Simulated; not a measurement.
# Ti2Cd: stress in a strained cell

Aim: deform Ti2Cd (equal xx and yy strain of -2 %) and compute stress, forces and field gradients with LAPW, PAW and all-electron datasets made for the crystal.

Computed with an electronic-structure code (DFT LDA, scalar-relativistic, unless a step's input says otherwise).

## 1. The structure to begin with

Symmetry: I4/mmm, No. 139, tetragonal system. The conventional cell has a = 2.865 Å, b = 2.865 Å, c = 13.420 Å, α = 90.00°, β = 90.00°, γ = 90.00°. Around Ti (site symmetry 4mm) lie 8 Ti at 2.84 to 2.87 Å and 4 Cd at 3.11 Å. Around Cd (site symmetry 4/mmm) lie 4 Cd at 2.87 Å and 8 Ti at 3.11 Å.

Structure file:

```
CELL_PARAMETERS angstrom
-1.43250 1.43250 6.71000
1.43250 -1.43250 6.71000
1.43250 1.43250 -6.71000
ATOMIC_POSITIONS crystal
Ti 0.32400 0.32400 0.00000
Ti 0.67600 0.67600 0.00000
Cd 0.00000 0.00000 0.00000
```

Atoms are numbered in the order of the input: Ti1, Ti2, Cd3.

## 2. After the deformation

Space group I4/mmm before, I4/mmm after.

## 3. LAPW, all electrons

The input, input.yaml:

```yaml
crystal:
  lattice:
    - [-1.40385, 1.40385, 6.71]
    - [1.40385, -1.40385, 6.71]
    - [1.40385, 1.40385, -6.71]
  atoms:
    - { symbol: Ti, position: [0.324, 0.324, 0.0] }
    - { symbol: Ti, position: [0.676, 0.676, 0.0] }
    - { symbol: Cd, position: [0.0, 0.0, 0.0] }
kpoints:
  mp_grid: { grid: [16, 16, 16] }
  band_path:
    path:
      - [0.0, 0.0, 0.0]
      - [0.0, 0.0, 0.5]
      - [0.25, 0.25, 0.25]
      - [0.0, 0.5, 0.0]
      - [0.0, 0.0, 0.0]
      - [0.5, 0.5, -0.5]
      - [0.2609429995, 0.7390570005, -0.2609429995]
      - [-0.2609429995, 0.2609429995, 0.2609429995]
      - [0.0, 0.0, 0.0]
    npoints: 5
scf:
  occupations: { method: fermi_dirac, width: 0.08 }
hamiltonian:
  xc: lda
  pseudopotentials: { kind: all_electron, lapw: { basis_error: 0.001 } }
output:
  forces: true
  stress: true
  eigenvalues: true
```

The run is started by

```
$ dft run input.yaml --threads 1 --pin off --max-ram 4096MiB --backend cpu --events-out ev --progress --plain --runs-dir out
```

The program printed:

```text
LAPW: plane waves up to 8.217 Å⁻¹, error target 1.0e-3 eV per atom; small_component_spin mean_spin; Ti in spheres of 1.404 Å, 12 of its electrons in bands, Dirac shells []; Cd in spheres of 1.404 Å, 20 of its electrons in bands, Dirac shells []
Engine: dft
Pseudopotentials: kind: all_electron
Pseudopotential: Ti, LAPW, valence charge 12, Koelling and Harmon's equation, gaussian nucleus
Pseudopotential: Cd, LAPW, valence charge 20, Koelling and Harmon's equation, gaussian nucleus
Functional definition: SPW92
  exchange = slater_x
  correlation = pw_c
Crystal: 3 atoms, lattice volume = 52.896 Å³
Basis set: ecut = 257.23935853385734 eV, 509 PW (Γ), FFT grids on a1+a3, a2+a3, a3, exchange–correlation at level 2
Bands: 27, of which v1, the nominal top of the filled ones, is band 22 counted from 1 (21 counted from 0)
Symmetry: 16 space group operations
Space group: I4/mmm (ITA 139), of the structure as read, at distance tolerance 3.8e-5 Å
k-points: 349 of 4096
Non-local potential: Ti, projectors of the file, none
Non-local potential: Cd, projectors of the file, none
Initial density: superposition of atomic densities (chi_scale 0.1, normalization cell, long waves kept (reshape's long-wave potential 0.05 eV rms))
Initial wavefunctions: plane waves of lowest kinetic energy (no species holds an atomic orbital)
Functional: x = slater, c = lda
iter 1 solved again at ethr=2.94e-2 eV; its pass at ethr=1.00e-1 eV (dr2=1.29e1 eV) is discarded
SCF iter   1: F=—  HF=-198469.997073 eV  |F-HF|=—  |Δ(HF+E_count)|=         —  Δρ=5.21e-2  dr2=1.29e1  ethr=2.94e-2  ⟨swp⟩=2.0  Hψ=63442  notcnv=0
preconditioner: auto → Kerker (q_TF=auto, 2.646 Å⁻¹)  [metal: Δε(μ)=0.008 eV  Ē_g=5.142 eV  σ=0.080 eV  W_gap=0.03  n_scr=20 (ndim 8)  ℏωp=22.8 eV  f_vac=0.000  D(μ)=2.87/eV (n_scr^D=22)]
SCF iter   2: F=—  HF=-198468.383988 eV  |F-HF|=—  |Δ(HF+E_count)|=    1.61e0  Δρ=3.05e-2  dr2=4.37e0  ethr=2.94e-2  ⟨swp⟩=2.0  Hψ=29072  notcnv=0
SCF iter   3: F=—  HF=-198467.971910 eV  |F-HF|=—  |Δ(HF+E_count)|=   4.12e-1  Δρ=2.31e-2  dr2=2.75e0  ethr=9.93e-3  ⟨swp⟩=2.0  Hψ=30363  notcnv=0
iter 4 solved again at ethr=2.30e-5 eV; its pass at ethr=6.25e-3 eV (dr2=1.01e-2 eV) is discarded
SCF iter   4: F=—  HF=-198467.522510 eV  |F-HF|=—  |Δ(HF+E_count)|=   4.49e-1  Δρ=3.87e-3  dr2=9.95e-3  ethr=2.30e-5  ⟨swp⟩=3.0  Hψ=51733  notcnv=0
SCF iter   5: F=—  HF=-198467.528657 eV  |F-HF|=—  |Δ(HF+E_count)|=         —  Δρ=3.66e-3  dr2=3.48e-2  ethr=2.26e-5  ⟨swp⟩=3.0  Hψ=32264  notcnv=0
the basis was enlarged: its passes take 105.5 KiB over the memory plan, 1 of 1 planned eigensolver slots
SCF iter   6: F=—  HF=-198467.500019 eV  |F-HF|=—  |Δ(HF+E_count)|=   2.86e-2  Δρ=1.13e-3  dr2=1.45e-3  ethr=2.26e-5  ⟨swp⟩=3.0  Hψ=30894  notcnv=0
SCF iter   7: F=—  HF=-198467.499541 eV  |F-HF|=—  |Δ(HF+E_count)|=   4.79e-4  Δρ=6.62e-4  dr2=6.69e-4  ethr=3.30e-6  ⟨swp⟩=2.0  Hψ=29038  notcnv=0
SCF iter   8: F=—  HF=-198467.499350 eV  |F-HF|=—  |Δ(HF+E_count)|=   1.91e-4  Δρ=1.11e-4  dr2=1.55e-5  ethr=1.52e-6  ⟨swp⟩=2.4  Hψ=29242  notcnv=0
SCF iter   9: F=—  HF=-198467.499339 eV  |F-HF|=—  |Δ(HF+E_count)|=   1.10e-5  Δρ=3.48e-5  dr2=6.93e-7  ethr=3.52e-8  ⟨swp⟩=3.0  Hψ=30184  notcnv=0
SCF iter  10: F=—  HF=-198467.499338 eV  |F-HF|=—  |Δ(HF+E_count)|=   4.06e-7  Δρ=1.07e-5  dr2=2.02e-7  ethr=1.57e-9  ⟨swp⟩=2.6  Hψ=29312  notcnv=0
SCF iter  11: F=-198467.499338 eV  HF=-198467.499338 eV  |F-HF|=4.49e-8  |Δ(HF+E_count)|=   3.11e-8  Δρ=4.25e-6  dr2=3.31e-8  ethr=4.59e-10  ⟨swp⟩=2.3  Hψ=29154  notcnv=0
SCF 1 converged in 11 iterations: F = -198467.499338 eV  dr2 = 3.31e-8
NSCF: frozen V_eff on 41 k-points
SCF converged after 11 iterations
Free energy (F): -198467.499338 eV
Harris-Foulkes:  -198467.499338 eV  (|F-HF|=4.49e-8)
Internal energy: -198467.454684 eV  (E = F + TS)
E sigma→0 (E₀):  -198467.477011 eV
Entropy (-TS):   -0.044654 eV (-14.885 meV/atom)
Fermi energy:    15.153881 eV
--- Per-component energies (eV) ---
  E_band       = -642.108639
  E_kinetic    = 206076.875188
  E_xc         = -6267.346638
  E_electrostatic = -398276.983233  (all electrons and nuclei)
  E_smearing   = -0.044654  (= −TS)
  E_closure    = 0.000000  (closes the sum)
  E_atoms      = -198450.613076  (free atoms, spherical and without spin; not in F)
  Σ components = -198467.499338   (vs F -198467.499338, Δ=0.00e0)
  Basis errors (estimates in eV, not in F): energy 1.6e-4 per atom: plane waves 1.2e-4 (6.3e-5 summed), levels above the bands 1.2e-17, relativity 2.8e-9, radial functions 3.8e-5, core shells 3.7e-7; eigenvalues (radial functions only) 1.4e-6; not estimated: angular momenta, meshes, grids; target (lapw.basis_error) 1.0e-3; muffin-tin radii Ti 1.404 Å, Cd 1.404 Å
--- Forces (eV/Å), atoms counted from 1 ---
  atom   1  Ti     0.00000000     0.00000000    -0.16748529
  atom   2  Ti     0.00000000    -0.00000000     0.16748529
  atom   3  Cd    -0.00000000    -0.00000000     0.00000000
  max |Σ_I F_I| component: 4.34e-19 eV/Å
--- Stress (GPa, compression-positive) ---
       -3.984829       0.000000      -0.000000
        0.000000      -3.984829       0.000000
       -0.000000       0.000000      -5.247996
  P = ⅓ Tr σ = -4.4059 GPa (-44.059 kbar)
--- Band table (eV; the first three rows and the last of 349) ---
  k-point 0: bands = ["-87.3238", "-48.4390", "-48.4390", "-48.4122", "-40.9902", "-40.8649", "-17.7056", "-17.3189", "-17.3189", "-17.2708", "-17.1580", "-17.1580", "5.3351", "5.7568", "6.9345", "6.9345", "7.2552", "7.4072", "11.4989", "11.9485", "13.6909", "14.3441", "15.1123", "16.6964", "16.6964", "17.0654", "18.0460"]
  k-point 1: bands = ["-87.3234", "-48.4417", "-48.4416", "-48.4117", "-40.9830", "-40.8624", "-17.6983", "-17.3614", "-17.3381", "-17.2425", "-17.1802", "-17.1728", "5.4026", "5.8351", "6.8808", "6.9035", "7.2019", "7.5471", "11.6716", "12.0648", "13.7818", "14.4147", "15.1843", "16.6028", "16.8003", "16.8914", "17.8037"]
  k-point 2: bands = ["-87.3222", "-48.4495", "-48.4492", "-48.4103", "-40.9624", "-40.8551", "-17.6794", "-17.4258", "-17.3927", "-17.2402", "-17.2178", "-17.2150", "5.6019", "6.0327", "6.7438", "6.8158", "7.0383", "7.9915", "12.1556", "12.3982", "14.0411", "14.6069", "15.3882", "16.3615", "16.5647", "17.0263", "17.3988"]
  k-point 348: bands = ["-87.3238", "-48.4389", "-48.4389", "-48.4122", "-40.9900", "-40.8651", "-17.7035", "-17.3188", "-17.3188", "-17.2731", "-17.1581", "-17.1581", "5.3348", "5.7543", "6.9349", "6.9349", "7.2552", "7.7742", "9.8281", "13.0621", "13.7133", "15.0824", "15.2000", "16.6075", "16.6075", "17.1494", "18.0431"]
```

It took 2.1 min on 1 thread of Arm Neoverse V2, shared host; peak memory 1.4 GiB.

This run gives: pressure -4.41 GPa; no gap; largest force 0.167 eV/Å.

## 4. PAW on the default files

The input, input.yaml:

```yaml
crystal:
  lattice:
    - [-1.40385, 1.40385, 6.71]
    - [1.40385, -1.40385, 6.71]
    - [1.40385, 1.40385, -6.71]
  atoms:
    - { symbol: Ti, position: [0.324, 0.324, 0.0] }
    - { symbol: Ti, position: [0.676, 0.676, 0.0] }
    - { symbol: Cd, position: [0.0, 0.0, 0.0] }
kpoints:
  mp_grid: { grid: [16, 16, 16] }
scf:
  occupations: { method: fermi_dirac, width: 0.08 }
hamiltonian:
  xc: lda
  pseudopotentials: { kind: paw }
output:
  forces: true
  stress: true
  eigenvalues: true
  efg: { contact_densities: true }
  write_density: true
  write_potential: true
  elf: true
  volumetric_format: npy
```

The run is started by

```
$ dft run input.yaml --threads 1 --pin off --max-ram 4096MiB --backend cpu --events-out ev --progress --plain --runs-dir out
```

The program printed:

```text
basis.fft_grid_basis auto: the FFT boxes are laid along the combinations [[1, -1, 0], [0, 1, 0], [1, 0, 1]] of the cell's own vectors, 3.971, 6.998 and 2.808 Å long. The dense box has 27×48×20 points. Along the cell's own vectors, as sized, it would have 48×48×48, 4.27 times as many. Of the 16 symmetry operations that the crystal satisfies within crystal.symmetry.tolerance (time reversal apart; of a slab, those that keep its plane) the dense box along the cell's own vectors carries 16, and the one as laid loses 14 of those. basis.fft_grid_basis: typed keeps the cell's own vectors: state it where this run's energies or levels are differenced outside the engine with another run's, or held beside a run that keeps those vectors. Those combinations have planes normal to reciprocal vector 3, as the cell's own vectors have. Each planar average written beside output.write_density, output.write_potential has a row for each plane of the box: 20. The volumetric files lie along those combinations, not along the cell's own vectors: a cube or XSF file states them, and fields.json those of NumPy files.
Cd: output.efg is read without spin–orbit coupling, which moves field gradients at and beside such atoms by some per cent and up to a factor of two; PAW files take it under magnetization.noncollinear and magnetization.spin_orbit
[... 1 set-up line as earlier in the session ...]
Pseudopotentials: kind: paw
Pseudopotential: Ti, paw, valence charge 12, recommended cutoff 420 eV (normal)
Pseudopotential: Cd, paw, valence charge 20, recommended cutoff 420 eV (normal)
[... 3 set-up lines as earlier in the session ...]
Crystal: 3 atoms, lattice volume = 52.896 Å³
Basis set: ecut = 420 eV, 1043 PW (Γ), FFT grids on a1−a2, a2, a1+a3
Bands: 27, of which v1, the nominal top of the filled ones, is band 22 counted from 1 (21 counted from 0)
[... 2 set-up lines as earlier in the session ...]
k-points: 349 of 4096
Non-local potential: Ti, projectors of the file, l = 0: 3, l = 1: 2, l = 2: 3, l = 3: 1
Non-local potential: Cd, projectors of the file, l = 0: 3, l = 1: 2, l = 2: 2, l = 3: 1
PAW form: soft (Blöchl's): semilocal exchange-correlation on the pseudo side does not see the compensation charge
PAW frozen core: Ti, regenerated for the run's functional, and the local potential with it (the file was generated under x = pbe(κ = 0.804, μ = 0.2195149727645171), c = pbe(β = 0.06672455060314922))
PAW frozen core: Cd, regenerated for the run's functional, and the local potential with it (the file was generated under x = pbe(κ = 0.804, μ = 0.2195149727645171), c = pbe(β = 0.06672455060314922))
PAW one-centre angular grid: Ti, 590 points (default); XC on 64 Gauss nodes
PAW one-centre angular grid: Cd, 590 points (default); XC on 64 Gauss nodes
Initial density: superposition of atomic densities (neutral atoms: chi_scale 0, normalization atom), corrected by the library's trained network
Initial wavefunctions: pseudopotential atomic-orbital guess
[... 1 set-up line as earlier in the session ...]
SCF iter   1: F=—  HF=-13018.845767 eV  |F-HF|=—  |Δ(HF+E_count)|=         —  Δρ=9.33e-3  dr2=4.70e-2  ethr=1.77e-3  ⟨swp⟩=3.8  Hψ=31641  notcnv=0
preconditioner: auto → Kerker (q_TF=auto, 2.646 Å⁻¹)  [metal: Δε(μ)=0.006 eV  Ē_g=6.648 eV  σ=0.080 eV  W_gap=0.02  n_scr=20 (ndim 8)  ℏωp=22.8 eV  f_vac=0.000  D(μ)=2.13/eV (n_scr^D=20)]
SCF iter   2: F=—  HF=-13018.837757 eV  |F-HF|=—  |Δ(HF+E_count)|=   8.01e-3  Δρ=3.83e-3  dr2=1.09e-2  ethr=1.07e-4  ⟨swp⟩=2.0  Hψ=13931  notcnv=0
SCF iter   3: F=—  HF=-13018.836634 eV  |F-HF|=—  |Δ(HF+E_count)|=   1.12e-3  Δρ=1.21e-3  dr2=1.89e-3  ethr=2.47e-5  ⟨swp⟩=2.0  Hψ=12159  notcnv=0
SCF iter   4: F=—  HF=-13018.836430 eV  |F-HF|=—  |Δ(HF+E_count)|=   2.04e-4  Δρ=2.11e-4  dr2=5.14e-5  ethr=4.29e-6  ⟨swp⟩=2.0  Hψ=11035  notcnv=0
SCF iter   5: F=—  HF=-13018.836410 eV  |F-HF|=—  |Δ(HF+E_count)|=   1.99e-5  Δρ=7.38e-5  dr2=4.60e-6  ethr=1.17e-7  ⟨swp⟩=2.0  Hψ=12837  notcnv=0
SCF iter   6: F=—  HF=-13018.836409 eV  |F-HF|=—  |Δ(HF+E_count)|=   8.95e-7  Δρ=2.13e-5  dr2=2.70e-7  ethr=1.05e-8  ⟨swp⟩=2.0  Hψ=11205  notcnv=0
SCF iter   7: F=-13018.836409 eV  HF=-13018.836409 eV  |F-HF|=3.69e-9  |Δ(HF+E_count)|=   6.94e-8  Δρ=4.38e-6  dr2=8.25e-9  ethr=2.27e-10  ⟨swp⟩=7.8  Hψ=54084  notcnv=0
SCF 1 converged in 7 iterations: F = -13018.836409 eV  dr2 = 8.25e-9
SCF converged after 7 iterations
Free energy (F): -13018.836409 eV
Harris-Foulkes:  -13018.836409 eV  (|F-HF|=3.69e-9)
Internal energy: -13018.791707 eV  (E = F + TS)
E sigma→0 (E₀):  -13018.814058 eV
Entropy (-TS):   -0.044702 eV (-14.901 meV/atom)
Fermi energy:    14.414913 eV
--- Per-component energies (eV) ---
  E_band       = -675.053915
  E_kinetic    = 1051.009489
  E_local      = -4649.914009  (includes V_loc(G=0)·N_el)
  E_nonlocal   = 62.867659
  E_hartree    = 2104.145219
  E_xc         = -370.548660
  E_vxc        = -466.905691  (∫ρ·V_xc dr)
  E_paw        = -5942.752825  (= ΣΔE_a)
  E_vpaw       = -880.399099  (= ΣTr[D̂ρ^β])
  E_aug_tail   = 0.000231  (compensation charges beyond the density's cutoff)
  E_ewald      = -5275.017280
  E_core_change = 1.418469  (= ΣΔE_core)
  E_smearing   = -0.044702  (= −TS)
  E_closure    = -0.000000  (closes the sum)
  Σ components = -13018.836409   (vs F -13018.836409, Δ=0.00e0)
--- Forces (eV/Å), atoms counted from 1 ---
  atom   1  Ti     0.00000000    -0.00000000    -0.16871938
  atom   2  Ti    -0.00000000    -0.00000000     0.16871938
  atom   3  Cd    -0.00000000     0.00000000     0.00000000
  max |Σ_I F_I| component: 5.55e-17 eV/Å
--- Stress (GPa, compression-positive) ---
       -3.991741       0.000000       0.000000
        0.000000      -3.991741       0.000000
        0.000000      -0.000000      -5.254710
  P = ⅓ Tr σ = -4.4127 GPa (-44.127 kbar)
--- PAW observables at the nuclei: V_zz in 10²¹ V/m², potentials from the cell's mean, atoms counted from 1 ---
  atom   1  Ti V_zz =    -0.608833   η = 0.0000   by run symmetry: allowed
            electrostatic potential = -2532.761860 V   contact ρ = 56424.782602 e/Å³
  atom   2  Ti V_zz =    -0.608833   η = 0.0000   by run symmetry: allowed
            electrostatic potential = -2532.761860 V   contact ρ = 56424.782602 e/Å³
  atom   3  Cd V_zz =   -10.636394   η = 0.0000   by run symmetry: allowed
            electrostatic potential = -7710.120347 V   contact ρ = 1031769.718740 e/Å³
--- Band table (eV; the first three rows and the last of 349) ---
  k-point 0: bands = ["-88.1040", "-49.2092", "-49.2092", "-49.1765", "-41.7399", "-41.6149", "-18.4507", "-18.0654", "-18.0654", "-18.0166", "-17.9048", "-17.9048", "4.5906", "5.0163", "6.1906", "6.1906", "6.5073", "6.6684", "10.7609", "11.2092", "12.9533", "13.6067", "14.3733", "15.9564", "15.9564", "16.3254", "17.3048"]
  k-point 1: bands = ["-88.1036", "-49.2120", "-49.2119", "-49.1760", "-41.7327", "-41.6124", "-18.4435", "-18.1077", "-18.0846", "-17.9885", "-17.9269", "-17.9196", "4.6580", "5.0946", "6.1371", "6.1597", "6.4543", "6.8082", "10.9335", "11.3256", "13.0441", "13.6772", "14.4452", "15.8630", "16.0603", "16.1516", "17.0629"]
  k-point 2: bands = ["-88.1024", "-49.2197", "-49.2194", "-49.1746", "-41.7121", "-41.6052", "-18.4246", "-18.1719", "-18.1391", "-17.9868", "-17.9640", "-17.9617", "4.8571", "5.2918", "6.0004", "6.0723", "6.2912", "7.2528", "11.4173", "11.6591", "13.3030", "13.8690", "14.6490", "15.6220", "15.8251", "16.2863", "16.6583"]
  k-point 348: bands = ["-88.1040", "-49.2092", "-49.2092", "-49.1765", "-41.7398", "-41.6151", "-18.4487", "-18.0653", "-18.0653", "-18.0189", "-17.9048", "-17.9048", "4.5903", "5.0138", "6.1910", "6.1910", "6.5073", "7.0355", "9.0893", "12.3245", "12.9756", "14.3436", "14.4616", "15.8678", "15.8678", "16.4095", "17.3019"]
```

Wall time 30 s (1 thread of Arm Neoverse V2, shared host); peak memory 0.63 GiB.

Result: pressure -4.41 GPa; no gap; largest force 0.169 eV/Å; Vzz Ti1 -0.61 (η = 0.00), Cd3 -10.64 (η = 0.00) (10²¹ V/m²).

The fields are shown in the conventional cell of this run's space group, carried over from its grid by interpolation.

Density in a lattice plane of the grid's cell (edges 2.81 and 13.42 Å, at 0.000 of the third edge), which holds Ti and Cd.

Ten even steps from '0' (0.10 e/Å³) to '9' (26.55 e/Å³):
```
100000
000000
000000
000000
000000
310001
210001
000000
000000
000000
000000
000000
210001
310001
000000
000000
000000
000000
100000
940004
```
Columns run along the first of these edges and rows up along the second, over one cell in 6 and 20 even steps from the bottom left corner. Atoms in the plane (fractional): Ti at (0.00, 0.32), Ti at (0.00, 0.68), Cd at (0.00, 0.00).

ELF in the same plane.

Ten even steps from ' ' (0.11) to '@' (0.92):
```
==::..::..::
::::--::--::
**==..  ..==
**++==--==++
    ==%%==  
::**..--..**
--**      **
    ..::..  
....::::::..
............
....::::::..
    ..::..  
--**      **
::**..--..**
    ==%%==  
**++==--==++
**==..  ..==
::::--::--::
==::..::..::
@@**::..::**
```
Columns run along the first of these edges and rows up along the second, over one cell in 6 and 20 even steps from the bottom left corner. Atoms in the plane (fractional): Ti at (0.00, 0.32), Ti at (0.00, 0.68), Cd at (0.00, 0.00).

Both are smooth fields of the valence electrons: close to the nuclei they are not physical.

Outside the cores ELF peaks at 0.76 between the atoms, 1.7 Å from Ti.

(Continued in part 2 of 2.)
